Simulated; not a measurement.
# C₂H₆MgS₂: one molecule under many settings, part 2 of 2

Gaussian basis; the settings change from run to run.

## Step 9: RPBE/def2-TZVPP

Set apart from the defaults: relativity set to scalar, the search for lower states set to off.

Input file in.yaml:

```yaml
crystal:
  periodic: [false, false, false]
  atoms:
    - {symbol: C, position_ang: [-0.637097, -1.389058, 2.593224]}
    - {symbol: S, position_ang: [-0.324346, -2.266583, 1.021127]}
    - {symbol: Mg, position_ang: [0.718695, -0.695988, -0.269430]}
    - {symbol: S, position_ang: [1.751284, 0.886255, -1.554100]}
    - {symbol: C, position_ang: [0.374014, 1.645035, -2.484989]}
    - {symbol: H, position_ang: [0.288706, -1.079799, 3.077685]}
    - {symbol: H, position_ang: [-1.146638, -2.091833, 3.252334]}
    - {symbol: H, position_ang: [-1.284336, -0.523184, 2.455645]}
    - {symbol: H, position_ang: [-0.356259, 2.112530, -1.824838]}
    - {symbol: H, position_ang: [0.807536, 2.421597, -3.115089]}
    - {symbol: H, position_ang: [-0.126357, 0.924027, -3.130968]}
basis:
  gaussian: {orbitals: def2-TZVPP}
hamiltonian: {xc: {name: RPBE}, pseudopotentials: {relativity: scalar}}
scf: {lower_state_search: off}
output: {forces: true}
```

Command:

```
$ dft run in.yaml --threads 4 --pin off --events-out ev --progress --plain --max-ram 10444MiB
```

Output:

```text
Functional definition: RPBE
  name "RPBE"
  cite "Hammer, Hansen & Nørskov, Phys. Rev. B 59, 7413 (1999) doi:10.1103/PhysRevB.59.7413"
  cite "Perdew, Burke & Ernzerhof, Phys. Rev. Lett. 77, 3865 (1996) doi:10.1103/PhysRevLett.77.3865"
  parameter kappa = 0.804
  parameter beta = 0.06672455060314922
  exchange = rpbe_x(kappa = kappa, mu = beta*pi^2/3)
  correlation = pbe_c(beta = beta)
these checks for a lower state are left out or cut short: stability, starts, cluster_reference, orbital_swaps, neighbouring_geometries, increment
1570 factors; their error is unknown
mean field evaluation 1: about -29334.5498 eV, gradient 7.7e1 eV
mean field evaluation 2: about -29297.7996 eV, gradient 1.3e2 eV
mean field evaluation 4: about -29349.2922 eV, gradient 9.6e0 eV
mean field evaluation 8: about -29349.5170 eV, gradient 2.0e-1 eV
mean field evaluation 16: about -29349.4872 eV, gradient 1.2e-4 eV
mean field -29349.48718834 eV, -1078.5737603746 hartree, gradient 5.4e-6 eV, S^2 0.000000; 0 other end points of the search recorded, 0 dependent functions left out
the calculation of the forces begins
reference -29349.48723961 eV, -1078.5737622588 hartree; 31, 31 occupied and 231, 231 virtual orbitals, 1570 factors
Total energy: -29349.48723961 eV, -1078.5737622588 hartree
Relativity: scalar
Atom 0 at    -0.637097    -1.389058     2.593224 Å, force    -0.021661     0.101397     0.144344 eV/Å
Atom 1 at    -0.324346    -2.266583     1.021127 Å, force    -0.046457    -0.430725    -0.248495 eV/Å
Atom 2 at     0.718695    -0.695988    -0.269430 Å, force     0.010102    -0.009399    -0.002585 eV/Å
Atom 3 at     1.751284     0.886255    -1.554100 Å, force     0.493199    -0.002829     0.079710 eV/Å
Atom 4 at     0.374014     1.645035    -2.484989 Å, force    -0.146608     0.061965    -0.082028 eV/Å
Atom 5 at     0.288706    -1.079799     3.077685 Å, force     0.205977     0.082283     0.131562 eV/Å
Atom 6 at    -1.146638    -2.091833     3.252334 Å, force    -0.122977    -0.163655     0.163851 eV/Å
Atom 7 at    -1.284336    -0.523184     2.455645 Å, force    -0.151190     0.208600    -0.009105 eV/Å
Atom 8 at    -0.356259     2.112530    -1.824838 Å, force    -0.184218     0.116665     0.135781 eV/Å
Atom 9 at     0.807536     2.421597    -3.115089 Å, force     0.096151     0.188062    -0.153694 eV/Å
Atom 10 at    -0.126357     0.924027    -3.130968 Å, force    -0.132319    -0.152363    -0.159341 eV/Å
Dipole moment:    -0.221595     0.214052     0.083362 e Å
Checks for a lower state left out: stability, starts, cluster_reference, orbital_swaps, neighbouring_geometries, increment
```

It took 1.3 s on 4 threads of Intel Xeon 6975P-C, shared host.

Largest force 0.500 eV/Å, dipole 1.53 D.

## Step 10: revPBE0/aug-pcseg-2

This run has multiplicity 3, finite nuclei, D3(BJ) dispersion.

in.yaml, as its differences from that of step 9:

```diff
@@ -15,5 +15,4 @@
 basis:
-  gaussian: {orbitals: def2-TZVPP}
-hamiltonian: {xc: {name: RPBE}, pseudopotentials: {relativity: scalar}}
-scf: {lower_state_search: off}
-output: {forces: true}
+  gaussian: {orbitals: aug-pcseg-2, nuclear_model: gaussian}
+magnetization: {spin_polarized: true, initial_magnetization: 2}
+hamiltonian: {xc: {name: revPBE0}, dispersion: d3bj}
```

Same command.

Output:

```text
Functional definition: revPBE0
  name "revPBE0"
  cite "Zhang & Yang, Phys. Rev. Lett. 80, 890 (1998) doi:10.1103/PhysRevLett.80.890"
  cite "Adamo & Barone, J. Chem. Phys. 110, 6158 (1999) doi:10.1063/1.478522"
  cite "Perdew, Burke & Ernzerhof, Phys. Rev. Lett. 77, 3865 (1996) doi:10.1103/PhysRevLett.77.3865"
  parameter a = 0.25
  parameter kappa = 1.245
  parameter beta = 0.06672455060314922
  exchange = (1 - a)*pbe_x(kappa = kappa, mu = beta*pi^2/3) + a*exact_x
  correlation = pbe_c(beta = beta)
1706 factors; their error is unknown
mean field evaluation 1: about -29268.6248 eV, gradient 4.9e1 eV
mean field evaluation 2: about -29257.6971 eV, gradient 6.4e1 eV
mean field evaluation 4: about -29279.4578 eV, gradient 1.5e1 eV
mean field evaluation 8: about -29281.5893 eV, gradient 3.6e-1 eV
mean field evaluation 16: about -29281.7346 eV, gradient 1.9e-2 eV
mean field evaluation 32: about -29281.7347 eV, gradient 2.7e-4 eV
mean field -29281.73468194 eV, -1076.0839016885 hartree, gradient 8.2e-6 eV, S^2 2.006106; 7 other end points of the search recorded, 0 dependent functions left out
reference -29281.73478722 eV, -1076.0839055575 hartree; 32, 30 occupied and 326, 328 virtual orbitals, 1706 factors
Total energy: -29282.27046102 eV, -1076.1035912067 hartree
```

Wall time 41 s (4 threads of Intel Xeon 6975P-C, shared host); peak memory 2.3 GiB.

⟨S²⟩ 2.006.

## Step 11: All runs side by side

```csv
level,charge,multiplicity,geometry,functions,energy (eV),time
wPBEh/def2-TZVP,0,1,shaken,204,-29278.773,1.4 s
HF/aug-cc-pVTZ,1,2,relaxed,380,-29218.721,50 s
B3LYP/6-31G*,0,1,relaxed,99,-29289.827,1.1 s
rPW86-PBE/def2-mTZVP,-1,2,relaxed,114,-29320.760,3.5 s
B2GP-PLYP/ANO-RCC-VTZP,0,3,relaxed,246,-29341.956,27 s
wB97M-V/aug-cc-pVDZ,0,3,relaxed,181,-29282.320,25 s
r2SCANh/def2-SVPD,0,1,shaken,163,-29267.709,2.5 s
RPBE/def2-TZVPP,0,1,relaxed,262,-29349.487,1.3 s
revPBE0/aug-pcseg-2,0,3,relaxed,358,-29282.270,41 s
```

## Step 12: What came out

The summary covers parts 1 to 2.

| quantity | value |
| --- | --- |
| runs | 9 |
| quickest | B3LYP/6-31G*, 1.1 s |
| slowest | HF/aug-cc-pVTZ, 50 s |
| spread of total energies, same state and geometry | 59.7 eV |
| dipole, same state and geometry | 1.53 to 1.79 D |

Run time spans a factor of 43, from B3LYP/6-31G* to HF/aug-cc-pVTZ. The jobs differ in tasks and options as well as level. The totals spread over 60 eV; they can't be compared across methods or bases. Some of these runs are scalar-relativistic and others not, which shifts the totals of all-electron atoms past neon by several eV an atom and more; core potentials, where a basis has them, take the core out of the total altogether. At the PBE0-D4/def2-TZVP geometry and in the same state, the sound runs without point charges leave forces up to 0.54 eV/Å (B3LYP/6-31G*), against 42.2 eV/Å where the atoms were moved.
